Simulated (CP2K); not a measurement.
Crystal: TaTiCN.

```
CELL_PARAMETERS angstrom
5.38926 0.00000 0.00000
4.50159 2.96306 0.00000
4.50159 1.34857 2.63839
ATOMIC_POSITIONS crystal
Ta 0.74694 0.74694 0.74694
Ti 0.25439 0.25439 0.25439
N 0.50071 0.50071 0.50071
C 0.99796 0.99796 0.99796
```

The cell comes from a database or a generator and needn't be the stable form of this composition.

Base run:

| Property | Result |
| --- | --- |
| Program | CP2K 2026.2 |
| Functional | r2SCAN |
| Potentials or basis | POTENTIAL_UZH Ta GTH-SCAN-q13, Ti GTH-SCAN-q12, N GTH-SCAN-q5, C GTH-SCAN-q4; TZVP-MOLOPT-SCAN-GTH basis |
| Density cutoff | 9184 eV |
| k mesh | 10 × 10 × 10 |
| Occupations | fermi-dirac, width 0.01 eV |
| Spin | no spin polarisation |

Its results: band gap on the k mesh none (metal or under the smearing width); pressure -6.1 GPa; largest force 0.359 eV/Å.

The run is repeated on the same cell with these changes: functional from r2SCAN to TASK. What comes out?

Band gap on the k mesh none (metal or under the smearing width); pressure 1.4 GPa; largest force 0.385 eV/Å.

Caveats: spin-orbit coupling is left out, which moves the levels of the heavy elements; the basis of atomic orbitals isn't converged, which shifts pressures, moduli and gaps; the potentials were made for another functional, which shifts forces and pressure (some runs).

Wall-clock times with 4 atoms in the input: r2SCAN band structure, 8 min; TASK band structure, 8.7 min. They ran on 3 MPI ranks of Arm Neoverse V1. Launch command: `OMP_NUM_THREADS=1 mpirun -n 3 cp2k.psmp -i taticn_bands.inp -o taticn_bands.out`. The times give a sense of scale, and aren't a controlled comparison. The hosts were shared, so the times are rough.
